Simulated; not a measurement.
# CsB2: what a guessed cell relaxes into, part 3 of 4

Aim: relax a trial structure of CsB2 and see where it ends.

DFT PBE, scalar-relativistic, plane waves, PAW. The steps go on from the part before.

## (7) Rough relaxation on the coarse mesh (after the kick)

Input file input.yaml:

```yaml
crystal:
  lattice:
    - [3.7122944015, 0.0, 0.0]
    - [-0.0308134817, 5.5960012568, 0.0]
    - [-0.662350182, -2.5226247699, 5.8736833017]
  atoms:
    - { symbol: Cs, position: [0.9986185423, 0.9935819071, 0.0047452792] }
    - { symbol: Cs, position: [0.5011148296, 0.4903210498, 0.9965069775] }
    - { symbol: B, position: [0.5308701777, 0.3483883276, 0.4946633188] }
    - { symbol: B, position: [0.0026639154, 0.6497906011, 0.4822502649] }
    - { symbol: B, position: [0.4730391287, 0.659418327, 0.5049469824] }
    - { symbol: B, position: [0.9936934064, 0.3584997873, 0.5168871773] }
basis:
  ecutwfc: 420
kpoints:
  mp_grid: { grid: [6, 4, 4] }
hamiltonian:
  xc: pbe
scf:
  occupations: { method: gaussian, width: 0.1 }
  lower_state_search: "off"
output:
  forces: true
  stress: true
  eigenvalues: true
relax:
  adjacent_minimum: "off"
  f_tol: 0.04
  max_steps: 70
  cell: { stress_tol: 0.4 }
```

Launch:

```console
> dft run input.yaml --threads 1 --pin off --max-ram 2048MiB --backend cpu --events-out ev --progress --plain --runs-dir out
```

Standard output:

```text
Warning: RAYON_NUM_THREADS=1 ignored (pool sized by the plan → 1); use --threads N
Engine: dft, aarch64-unknown-linux-gnu
Pseudopotentials: kind: paw
Pseudopotential: Cs, paw, valence charge 9, recommended cutoff 420 eV (normal), Cs.paw
Pseudopotential: B, paw, valence charge 3, recommended cutoff 420 eV (normal), B.paw
Functional definition: PBE
  parameter kappa = 0.804
  parameter beta = 0.06672455060314922
  exchange = pbe_x(kappa = kappa, mu = beta*pi^2/3)
  correlation = pbe_c(beta = beta)
Crystal: 6 atoms, lattice volume = 122.020 Å³
Basis set: ecut = 420 eV, 2393 PW (Γ), exchange–correlation on 50×80×90 points (8 copies of the dense FFT grid, shifted against one another)
Bands: 21, of which v1, the nominal top of the filled ones, is band 15 counted from 1 (14 counted from 0)
Symmetry: 1 space group operations
Space group: P1 (ITA 1), of the structure as read, at distance tolerance 5.0e-5 Å
k-points: 52 of 96 (time reversal used)
Non-local potential: Cs, projectors of the file, l = 0: 3, l = 1: 2, l = 2: 2, l = 3: 2
Non-local potential: B, projectors of the file, l = 0: 2, l = 1: 2, l = 2: 1
PAW form: soft (Blöchl's): semilocal exchange-correlation on the pseudo side does not see the compensation charge
PAW one-centre angular grid: Cs, 194 points (default); XC on 64 Gauss nodes
PAW one-centre angular grid: B, 110 points (default); XC on 64 Gauss nodes
Initial density: superposition of atomic densities (neutral atoms: chi_scale 0, normalization atom), corrected by the library's trained network
Initial wavefunctions: pseudopotential atomic-orbital guess
Functional: x = pbe(κ = 0.804, μ = 0.2195149727645171), c = pbe(β = 0.06672455060314922)
SCF iter   1: F=—  HF=-11958.547918 eV  |F-HF|=—  |Δ(HF+E_count)|=         —  Δρ=5.72e-3  dr2=7.44e-2  ethr=1.77e-3  ⟨swp⟩=9.6  Hψ=7216  notcnv=0
preconditioner: auto → Kerker (q_TF=auto, 2.159 Å⁻¹)  [metal: Δε(μ)=0.004 eV  Ē_g=9.095 eV  σ=0.100 eV  W_gap=0.02  n_scr=24 (ndim 8)  ℏωp=17.1 eV  f_vac=0.000  D(μ)=3.82/eV (n_scr^D=28)]
SCF iter   2: F=—  HF=-11958.542274 eV  |F-HF|=—  |Δ(HF+E_count)|=   5.64e-3  Δρ=3.00e-3  dr2=1.42e-2  ethr=2.48e-4  ⟨swp⟩=1.0  Hψ=1508  notcnv=0
SCF iter   3: F=—  HF=-11958.542660 eV  |F-HF|=—  |Δ(HF+E_count)|=   3.85e-4  Δρ=1.06e-3  dr2=2.70e-3  ethr=4.73e-5  ⟨swp⟩=1.0  Hψ=1046  notcnv=0
SCF iter   4: F=—  HF=-11958.542975 eV  |F-HF|=—  |Δ(HF+E_count)|=   3.16e-4  Δρ=3.08e-4  dr2=3.26e-4  ethr=9.01e-6  ⟨swp⟩=2.3  Hψ=1459  notcnv=0
SCF iter   5: F=—  HF=-11958.543078 eV  |F-HF|=—  |Δ(HF+E_count)|=   1.03e-4  Δρ=1.06e-4  dr2=3.54e-5  ethr=1.09e-6  ⟨swp⟩=2.0  Hψ=1327  notcnv=0
SCF iter   6: F=—  HF=-11958.543074 eV  |F-HF|=—  |Δ(HF+E_count)|=   3.80e-6  Δρ=5.10e-5  dr2=7.59e-6  ethr=1.18e-7  ⟨swp⟩=2.0  Hψ=1407  notcnv=0  defer=2
SCF iter   7: F=—  HF=-11958.543074 eV  |F-HF|=—  |Δ(HF+E_count)|=   2.67e-7  Δρ=1.25e-5  dr2=5.28e-7  ethr=2.53e-8  ⟨swp⟩=2.1  Hψ=1392  notcnv=0  defer=2
SCF iter   8: F=-11958.543074 eV  HF=-11958.543074 eV  |F-HF|=7.50e-9  |Δ(HF+E_count)|=   1.35e-7  Δρ=4.36e-6  dr2=5.33e-8  ethr=3.33e-10  ⟨swp⟩=10.4  Hψ=5357  notcnv=0
SCF 1 converged in 8 iterations: F = -11958.543074 eV  dr2 = 5.33e-8
relax step   1: F+E_penalty+E_count = -11958.54307409 eV  Δ(F+E_penalty+E_count) = +0.000e0 eV  max|allowed force component| = 9.435e-1 eV/Å  Δτ_max = 0.0000 Å  P = +1.021 GPa  Ω = 122.020 Å³  (8 SCF iters, dr2 threshold 1.00e-7 eV, accepted)
Crystal: 6 atoms, lattice volume = 125.066 Å³
Basis set: ecut = 420 eV, 2443 PW (Γ), exchange–correlation on 50×80×90 points (8 copies of the dense FFT grid, shifted against one another)
Initial density: handed on by an earlier stage of this run
Initial wavefunctions: those handed on with the density
iter 1 solved again at ethr=3.68e-4 eV; its pass at ethr=3.10e-3 eV (dr2=1.10e-1 eV) is discarded
SCF iter   1: F=—  HF=-11959.138809 eV  |F-HF|=—  |Δ(HF+E_count)|=         —  Δρ=8.76e-3  dr2=1.10e-1  ethr=3.68e-4  ⟨swp⟩=1.2  Hψ=6879  notcnv=0
preconditioner: auto → Kerker (q_TF=auto, 2.151 Å⁻¹)  [metal: Δε(μ)=0.009 eV  Ē_g=9.161 eV  σ=0.100 eV  W_gap=0.05  n_scr=24 (ndim 8)  ℏωp=16.9 eV  f_vac=0.000  D(μ)=3.35/eV (n_scr^D=28)]
SCF iter   2: F=—  HF=-11959.117840 eV  |F-HF|=—  |Δ(HF+E_count)|=   2.10e-2  Δρ=3.79e-3  dr2=2.02e-2  ethr=3.68e-4  ⟨swp⟩=1.2  Hψ=1102  notcnv=0
SCF iter   3: F=—  HF=-11959.113600 eV  |F-HF|=—  |Δ(HF+E_count)|=   4.24e-3  Δρ=8.51e-4  dr2=2.36e-3  ethr=6.74e-5  ⟨swp⟩=2.1  Hψ=1309  notcnv=0
SCF iter   4: F=—  HF=-11959.113335 eV  |F-HF|=—  |Δ(HF+E_count)|=   2.65e-4  Δρ=3.19e-4  dr2=2.40e-4  ethr=7.86e-6  ⟨swp⟩=2.4  Hψ=1482  notcnv=0
SCF iter   5: F=—  HF=-11959.113324 eV  |F-HF|=—  |Δ(HF+E_count)|=   1.13e-5  Δρ=1.43e-4  dr2=6.49e-5  ethr=7.99e-7  ⟨swp⟩=2.1  Hψ=1431  notcnv=0
SCF iter   6: F=—  HF=-11959.113318 eV  |F-HF|=—  |Δ(HF+E_count)|=   5.49e-6  Δρ=5.54e-5  dr2=8.04e-6  ethr=2.16e-7  ⟨swp⟩=2.6  Hψ=1593  notcnv=0
SCF iter   7: F=—  HF=-11959.113318 eV  |F-HF|=—  |Δ(HF+E_count)|=   7.53e-8  Δρ=1.83e-5  dr2=1.15e-6  ethr=2.68e-8  ⟨swp⟩=2.2  Hψ=1425  notcnv=0
SCF iter   8: F=-11959.113318 eV  HF=-11959.113318 eV  |F-HF|=1.81e-8  |Δ(HF+E_count)|=   1.18e-7  Δρ=5.14e-6  dr2=9.80e-8  ethr=2.00e-9  ⟨swp⟩=5.9  Hψ=4706  notcnv=0
SCF 2 converged in 8 iterations: F = -11959.113318 eV  dr2 = 9.80e-8
relax step   2: F+E_penalty+E_count = -11959.11331843 eV  Δ(F+E_penalty+E_count) = -5.702e-1 eV  max|allowed force component| = 1.131e0 eV/Å  Δτ_max = 0.0532 Å  P = -0.043 GPa  Ω = 125.066 Å³  energy of the carried Pulay correction = -1.328e-3 eV  (8 SCF iters, dr2 threshold 6.00e-7 eV, accepted)
Crystal: 6 atoms, lattice volume = 127.220 Å³
Basis set: ecut = 420 eV, 2475 PW (Γ), exchange–correlation on 50×80×90 points (8 copies of the dense FFT grid, shifted against one another)
iter 1 solved again at ethr=4.39e-4 eV; its pass at ethr=3.10e-3 eV (dr2=1.32e-1 eV) is discarded
SCF iter   1: F=—  HF=-11959.917702 eV  |F-HF|=—  |Δ(HF+E_count)|=         —  Δρ=1.06e-2  dr2=1.32e-1  ethr=4.39e-4  ⟨swp⟩=1.0  Hψ=7001  notcnv=0
preconditioner: auto → Kerker (q_TF=auto, 2.144 Å⁻¹)  [metal: Δε(μ)=0.020 eV  Ē_g=9.255 eV  σ=0.100 eV  W_gap=0.11  n_scr=22 (ndim 8)  ℏωp=16.8 eV  f_vac=0.002  D(μ)=3.08/eV (n_scr^D=18)]
SCF iter   2: F=—  HF=-11959.893682 eV  |F-HF|=—  |Δ(HF+E_count)|=   2.40e-2  Δρ=5.34e-3  dr2=3.12e-2  ethr=4.39e-4  ⟨swp⟩=1.0  Hψ=1092  notcnv=0
SCF iter   3: F=—  HF=-11959.886778 eV  |F-HF|=—  |Δ(HF+E_count)|=   6.90e-3  Δρ=6.90e-4  dr2=1.14e-3  ethr=1.04e-4  ⟨swp⟩=2.4  Hψ=1537  notcnv=0
SCF iter   4: F=—  HF=-11959.886726 eV  |F-HF|=—  |Δ(HF+E_count)|=   5.18e-5  Δρ=1.95e-4  dr2=1.36e-4  ethr=3.79e-6  ⟨swp⟩=2.7  Hψ=1651  notcnv=0
SCF iter   5: F=—  HF=-11959.886746 eV  |F-HF|=—  |Δ(HF+E_count)|=   2.02e-5  Δρ=8.06e-5  dr2=2.32e-5  ethr=4.54e-7  ⟨swp⟩=2.8  Hψ=1810  notcnv=0
SCF iter   6: F=—  HF=-11959.886750 eV  |F-HF|=—  |Δ(HF+E_count)|=   3.53e-6  Δρ=3.10e-5  dr2=3.62e-6  ethr=7.74e-8  ⟨swp⟩=2.0  Hψ=1385  notcnv=0
SCF iter   7: F=—  HF=-11959.886751 eV  |F-HF|=—  |Δ(HF+E_count)|=   1.18e-6  Δρ=1.48e-5  dr2=9.05e-7  ethr=2.00e-9  ⟨swp⟩=7.1  Hψ=5495  notcnv=0
SCF iter   8: F=-11959.886751 eV  HF=-11959.886751 eV  |F-HF|=7.64e-8  |Δ(HF+E_count)|=   2.29e-7  Δρ=5.96e-6  dr2=1.68e-7  ethr=2.00e-9  ⟨swp⟩=5.0  Hψ=4431  notcnv=0
SCF 3 converged in 8 iterations: F = -11959.886751 eV  dr2 = 1.68e-7
relax step   3: F+E_penalty+E_count = -11959.88675120 eV  Δ(F+E_penalty+E_count) = -7.734e-1 eV  max|allowed force component| = 1.630e0 eV/Å  Δτ_max = 0.0678 Å  P = -0.729 GPa  Ω = 127.220 Å³  energy of the carried Pulay correction = -2.248e-3 eV  (8 SCF iters, dr2 threshold 6.00e-7 eV, accepted)
[... from here on, the SCF cycles and remarks between the steps are left out ...]
relax step   4: F+E_penalty+E_count = -11961.18151277 eV  Δ(F+E_penalty+E_count) = -1.295e0 eV  max|allowed force component| = 1.908e0 eV/Å  Δτ_max = 0.1203 Å  P = -1.447 GPa  Ω = 129.475 Å³  energy of the carried Pulay correction = -3.193e-3 eV  (6 SCF iters, dr2 threshold 6.00e-7 eV, accepted)
relax step   5: F+E_penalty+E_count = -11962.18087512 eV  Δ(F+E_penalty+E_count) = -9.994e-1 eV  max|allowed force component| = 1.160e0 eV/Å  Δτ_max = 0.1554 Å  P = -1.088 GPa  Ω = 132.764 Å³  energy of the carried Pulay correction = -4.543e-3 eV  (6 SCF iters, dr2 threshold 6.00e-7 eV, accepted)
relax step   6: F+E_penalty+E_count = -11962.70112727 eV  Δ(F+E_penalty+E_count) = -5.203e-1 eV  max|allowed force component| = 5.566e-1 eV/Å  Δτ_max = 0.1984 Å  P = +1.018 GPa  Ω = 134.120 Å³  energy of the carried Pulay correction = -5.089e-3 eV  (7 SCF iters, dr2 threshold 6.00e-7 eV, accepted)
relax step   7: F+E_penalty+E_count = -11963.02268941 eV  Δ(F+E_penalty+E_count) = -3.216e-1 eV  max|allowed force component| = 4.365e-1 eV/Å  Δτ_max = 0.1951 Å  P = +0.128 GPa  Ω = 135.311 Å³  energy of the carried Pulay correction = -5.564e-3 eV  (6 SCF iters, dr2 threshold 6.00e-7 eV, accepted)
relax step   8: F+E_penalty+E_count = -11963.28993354 eV  Δ(F+E_penalty+E_count) = -2.672e-1 eV  max|allowed force component| = 3.860e-1 eV/Å  Δτ_max = 0.1954 Å  P = -0.425 GPa  Ω = 134.059 Å³  energy of the carried Pulay correction = -5.065e-3 eV  (7 SCF iters, dr2 threshold 6.00e-7 eV, accepted)
relax step   9: F+E_penalty+E_count = -11963.55373998 eV  Δ(F+E_penalty+E_count) = -2.638e-1 eV  max|allowed force component| = 2.975e-1 eV/Å  Δτ_max = 0.1952 Å  P = -0.686 GPa  Ω = 130.999 Å³  energy of the carried Pulay correction = -3.823e-3 eV  (8 SCF iters, dr2 threshold 6.00e-7 eV, accepted)
relax step  10: F+E_penalty+E_count = -11963.76199854 eV  Δ(F+E_penalty+E_count) = -2.083e-1 eV  max|allowed force component| = 2.370e-1 eV/Å  Δτ_max = 0.1953 Å  P = -0.756 GPa  Ω = 127.074 Å³  energy of the carried Pulay correction = -2.186e-3 eV  (8 SCF iters, dr2 threshold 6.00e-7 eV, accepted)
relax step  11: F+E_penalty+E_count = -11963.86223340 eV  Δ(F+E_penalty+E_count) = -1.002e-1 eV  max|allowed force component| = 1.417e-1 eV/Å  Δτ_max = 0.2000 Å  P = -0.322 GPa  Ω = 124.083 Å³  energy of the carried Pulay correction = -9.028e-4 eV  (7 SCF iters, dr2 threshold 6.00e-7 eV, accepted)
relax step  12: F+E_penalty+E_count = -11963.88071651 eV  Δ(F+E_penalty+E_count) = -1.848e-2 eV  max|allowed force component| = 1.829e-1 eV/Å  Δτ_max = 0.1346 Å  P = +0.625 GPa  Ω = 120.338 Å³  energy of the carried Pulay correction = +7.474e-4 eV  (7 SCF iters, dr2 threshold 6.00e-7 eV, accepted)
relax step  13: F+E_penalty+E_count = -11963.89953904 eV  Δ(F+E_penalty+E_count) = -1.882e-2 eV  max|allowed force component| = 6.431e-2 eV/Å  Δτ_max = 0.1319 Å  P = -0.175 GPa  Ω = 122.360 Å³  energy of the carried Pulay correction = -1.497e-4 eV  (6 SCF iters, dr2 threshold 6.00e-7 eV, accepted)
relax step  14: F+E_penalty+E_count = -11963.90403527 eV  Δ(F+E_penalty+E_count) = -4.496e-3 eV  max|allowed force component| = 2.872e-2 eV/Å  Δτ_max = 0.0453 Å  P = +0.049 GPa  Ω = 121.908 Å³  energy of the carried Pulay correction = +4.941e-5 eV  (6 SCF iters, dr2 threshold 5.96e-7 eV, accepted)
Basis set: ecut = 420 eV, 2387 PW (Γ), exchange–correlation on 48×96×90 points (8 copies of the dense FFT grid, shifted against one another)
Initial wavefunctions: pseudopotential atomic-orbital guess (no wavefunctions were taken with the density)
iter 1 solved again at ethr=3.72e-6 eV; its pass at ethr=3.10e-3 eV (dr2=1.12e-3 eV) is discarded
SCF iter   1: F=—  HF=-11963.977095 eV  |F-HF|=—  |Δ(HF+E_count)|=         —  Δρ=1.10e-3  dr2=2.21e-4  ethr=3.72e-6  ⟨swp⟩=2.5  Hψ=9491  notcnv=0
preconditioner: auto → Kerker (q_TF=auto, 2.160 Å⁻¹)  [metal: Δε(μ)=0.057 eV  Ē_g=10.155 eV  σ=0.100 eV  W_gap=0.31  n_scr=20 (ndim 8)  ℏωp=17.1 eV  f_vac=0.000  D(μ)=2.50/eV (n_scr^D=10)]
SCF iter   2: F=—  HF=-11963.977782 eV  |F-HF|=—  |Δ(HF+E_count)|=   6.87e-4  Δρ=5.99e-4  dr2=6.21e-5  ethr=7.37e-7  ⟨swp⟩=2.0  Hψ=1345  notcnv=0
SCF iter   3: F=—  HF=-11963.978076 eV  |F-HF|=—  |Δ(HF+E_count)|=   2.95e-4  Δρ=2.67e-5  dr2=4.34e-7  ethr=2.07e-7  ⟨swp⟩=2.0  Hψ=1753  notcnv=0
SCF iter   4: F=—  HF=-11963.978076 eV  |F-HF|=—  |Δ(HF+E_count)|=   3.28e-8  Δρ=3.51e-6  dr2=5.44e-8  ethr=1.45e-9  ⟨swp⟩=2.8  Hψ=1854  notcnv=0
SCF iter   5: F=—  HF=-11963.978076 eV  |F-HF|=—  |Δ(HF+E_count)|=   2.66e-9  Δρ=1.46e-6  dr2=1.13e-8  ethr=1.81e-10  ⟨swp⟩=2.2  Hψ=1781  notcnv=0
SCF iter   6: F=-11963.978076 eV  HF=-11963.978076 eV  |F-HF|=1.04e-10  |Δ(HF+E_count)|=  6.37e-10  Δρ=3.63e-7  dr2=3.62e-10  ethr=1.28e-11  ⟨swp⟩=6.6  Hψ=5014  notcnv=0
SCF 15 converged in 6 iterations: F = -11963.978076 eV  dr2 = 3.62e-10
relax step  15: F+E_penalty+E_count = -11963.97807642 eV  Δ(F+E_penalty+E_count) = -7.404e-2 eV  max|allowed force component| = 3.869e-2 eV/Å  Δτ_max = 0.0000 Å  P = +0.491 GPa  Ω = 121.908 Å³  stress off target by 1.25e0 GPa  SCF on the basis re-selected at this cell (its energy is not comparable with the rows above)  (6 SCF iters)
basis re-selected at this cell: Δ(F+E_penalty+E_count) = -7.404e-2 eV, ΔP = +0.442 GPa vs the last step (what re-selecting the basis moved, of the pressure what is left beyond the Pulay correction that the steps carried, after the strain that the cell walked since its last selection, with what the two solves' SCF thresholds leave and, on support functions, any second-order correction that the steps lacked; it is no measure of the basis error at this ecutwfc). The dense FFT grid was sized anew with the basis: this SCF ran on 24×48×45 points, the steps before it on 25×40×45, so part of this shift can come from that change (see relax.cell in the input reference). This SCF's stress stands 1.25e0 GPa from its target on what of the cell is left free (relax.cell.stress_tol is 4.00e-1 GPa) and its largest allowed force component is 3.87e-2 eV/Å (relax.f_tol is 4.00e-2 eV/Å): not within both, so this SCF does not close the relaxation
Crystal: 6 atoms, lattice volume = 123.092 Å³
Basis set: ecut = 420 eV, 2407 PW (Γ), exchange–correlation on 48×96×90 points (8 copies of the dense FFT grid, shifted against one another)
iter 1 solved again at ethr=7.54e-5 eV; its pass at ethr=3.10e-3 eV (dr2=2.26e-2 eV) is discarded
SCF iter   1: F=—  HF=-11963.997760 eV  |F-HF|=—  |Δ(HF+E_count)|=         —  Δρ=5.77e-3  dr2=2.31e-2  ethr=7.54e-5  ⟨swp⟩=2.2  Hψ=7924  notcnv=0
preconditioner: auto → Kerker (q_TF=auto, 2.156 Å⁻¹)  [metal: Δε(μ)=0.029 eV  Ē_g=10.133 eV  σ=0.100 eV  W_gap=0.16  n_scr=22 (ndim 8)  ℏωp=17.1 eV  f_vac=0.000  D(μ)=2.42/eV (n_scr^D=8)]
SCF iter   2: F=—  HF=-11963.995755 eV  |F-HF|=—  |Δ(HF+E_count)|=   2.00e-3  Δρ=3.27e-3  dr2=8.18e-3  ethr=7.54e-5  ⟨swp⟩=1.0  Hψ=1092  notcnv=0
SCF iter   3: F=—  HF=-11963.994826 eV  |F-HF|=—  |Δ(HF+E_count)|=   9.29e-4  Δρ=2.69e-4  dr2=2.25e-4  ethr=2.73e-5  ⟨swp⟩=2.3  Hψ=1741  notcnv=0
SCF iter   4: F=—  HF=-11963.994833 eV  |F-HF|=—  |Δ(HF+E_count)|=   6.69e-6  Δρ=1.07e-4  dr2=4.23e-5  ethr=7.49e-7  ⟨swp⟩=2.6  Hψ=1780  notcnv=0
SCF iter   5: F=—  HF=-11963.994834 eV  |F-HF|=—  |Δ(HF+E_count)|=   4.64e-7  Δρ=4.53e-5  dr2=5.50e-6  ethr=1.41e-7  ⟨swp⟩=2.6  Hψ=1756  notcnv=0
Step cancelled. What follows is not a result of the run: it is the report of the last solve that finished, which converged after 6 SCF iterations.
Free energy (F): -11963.978076 eV
Harris-Foulkes:  -11963.978076 eV  (|F-HF|=1.04e-10)
Internal energy: -11963.965587 eV  (E = F + TS)
E sigma→0 (E₀):  -11963.971832 eV
Entropy (-TS):   -0.012489 eV (-2.082 meV/atom)
Fermi energy:    8.261629 eV
--- Per-component energies (eV) ---
  E_band       = -50.946641
  E_kinetic    = 478.296292
  E_local      = -568.393571  (includes V_loc(G=0)·N_el)
  E_nonlocal   = 106.921205
  E_hartree    = 194.751210
  E_xc         = -476.911413
  E_vxc        = -405.259371  (∫ρ·V_xc dr)
  E_paw        = -10447.789023  (= ΣΔE_a)
  E_vpaw       = -52.013425  (= ΣTr[D̂ρ^β])
  E_aug_tail   = -0.000015  (compensation charges beyond the density's cutoff)
  E_ewald      = -1250.840272
  E_smearing   = -0.012489  (= −TS)
  E_closure    = 0.000000  (closes the sum)
  Σ components = -11963.978076   (vs F -11963.978076, Δ=0.00e0)
--- Forces (eV/Å), atoms counted from 1 ---
  atom   1  Cs     0.00140009    -0.00033234     0.00013850
  atom   2  Cs     0.00233770     0.00169615    -0.00105758
  atom   3  B     -0.03209582    -0.02237999     0.02265474
  atom   4  B      0.02933731     0.03683584    -0.01544834
  atom   5  B      0.00809738     0.02287387     0.01259445
  atom   6  B     -0.00907673    -0.03869420    -0.01888183
  max |Σ_I F_I| component: 6.76e-7 eV/Å
--- Stress (GPa, compression-positive) ---
        0.264357       0.198876       0.026135
        0.198876       1.203502      -0.061475
        0.026134      -0.061475       0.006365
  P = ⅓ Tr σ = 0.4914 GPa (4.914 kbar)
--- Band table (eV; the first three rows and the last of 52) ---
  k-point 0: bands = ["-15.6231", "-15.4346", "-5.2741", "-2.8982", "-2.5551", "-2.2247", "-1.9518", "-0.6036", "-0.4188", "0.9537", "2.8798", "2.9195", "3.6756", "4.0133", "8.2197", "9.6374", "9.8246", "10.6468", "11.3631", "11.8330", "12.4262"]
  k-point 1: bands = ["-15.6011", "-15.4563", "-5.3392", "-3.0224", "-2.7013", "-1.8956", "-1.8344", "-0.5812", "-0.4389", "1.1187", "2.8840", "2.9120", "3.2654", "4.3641", "7.7016", "9.4699", "9.8342", "10.4651", "11.2308", "11.4332", "12.8417"]
  k-point 2: bands = ["-15.5692", "-15.4878", "-5.4208", "-3.1233", "-2.3688", "-2.1168", "-1.7418", "-0.5512", "-0.4663", "1.2996", "2.8861", "2.9044", "3.3588", "4.3830", "7.2537", "9.4531", "9.5213", "10.2289", "10.5820", "10.5977", "13.0698"]
  k-point 51: bands = ["-14.9502", "-14.9243", "-4.0656", "-4.0193", "-2.9862", "-2.9788", "-1.8289", "-1.7025", "-1.6198", "-1.5296", "2.8786", "2.8981", "6.3318", "6.3407", "7.0147", "7.1602", "9.1175", "9.4444", "9.5904", "9.9784", "11.2238"]
End of that report.
Error: SIGTERM received: cancelled by the caller after 5 completed SCF iterations
```

Wall time 4.1 min (1 thread of Arm Neoverse V1, shared host).


## (8) Coarse relaxation, continued (after the kick)

The last step of the unfinished run is taken as the new start.

Input file input.yaml:

```yaml
crystal:
  lattice:
    - [-3.2977976456, -0.0561665437, -0.1394974378]
    - [-0.4058461024, -3.4045977546, 5.2659530906]
    - [-0.3485523109, 3.71036118, 5.0866265028]
  atoms:
    - { symbol: Cs, position: [0.0110677822, 0.2284992569, 0.8965570594] }
    - { symbol: Cs, position: [0.551519916, 0.6039367389, 0.2711115181] }
    - { symbol: B, position: [0.3529652977, 0.0308936266, 0.4720891004] }
    - { symbol: B, position: [0.1157245923, 0.8024810557, 0.6930922814] }
    - { symbol: B, position: [0.6155356232, 0.8066165979, 0.6965528946] }
    - { symbol: B, position: [0.8531867886, 0.0275727242, 0.470597146] }
basis:
  ecutwfc: 420
kpoints:
  mp_grid: { grid: [6, 4, 4] }
hamiltonian:
  xc: pbe
scf:
  occupations: { method: gaussian, width: 0.1 }
  lower_state_search: "off"
output:
  forces: true
  stress: true
  eigenvalues: true
relax:
  adjacent_minimum: "off"
  f_tol: 0.04
  max_steps: 70
  cell: { stress_tol: 0.4 }
```

Launch:

```console
> dft run input.yaml --threads 1 --pin off --max-ram 2048MiB --backend cpu --events-out ev --progress --plain --runs-dir out
```

Standard output (excerpt; [...] marks lines left out):

```text
[...]
relax step   8: F+E_penalty+E_count = -11964.00691349 eV  Δ(F+E_penalty+E_count) = -4.880e-3 eV  max|allowed force component| = 1.509e-2 eV/Å  Δτ_max = 0.0000 Å  P = -0.014 GPa  Ω = 123.373 Å³  stress off target by 1.08e-1 GPa  SCF on the basis re-selected at this cell (its energy is not [...]
SCF converged after 4 iterations
Free energy (F): -11964.006913 eV
[...]
E sigma→0 (E₀):  -11964.001756 eV
[...]
    - { symbol: Cs, position: [0.5219622957414953, 0.6019818554706363, 0.26859211230132685] }
    - { symbol: B, position: [0.3368588685510442, 0.03276898243340598, 0.4779890429067041] }
    - { symbol: B, position: [0.15933621907595805, 0.8006704077370299, 0.6886992255192681] }
    - { symbol: B, position: [0.6591211178816023, 0.8096749841934024, 0.6960400029664089] }
    - { symbol: B, position: [0.8370448058939278, 0.0237810217616424, 0.47057106484539657] }
```

Run time: 1.9 min. Hardware: 1 thread of Arm Neoverse V1, shared host; peak memory 0.41 GiB.

[end of part 3 of 4]
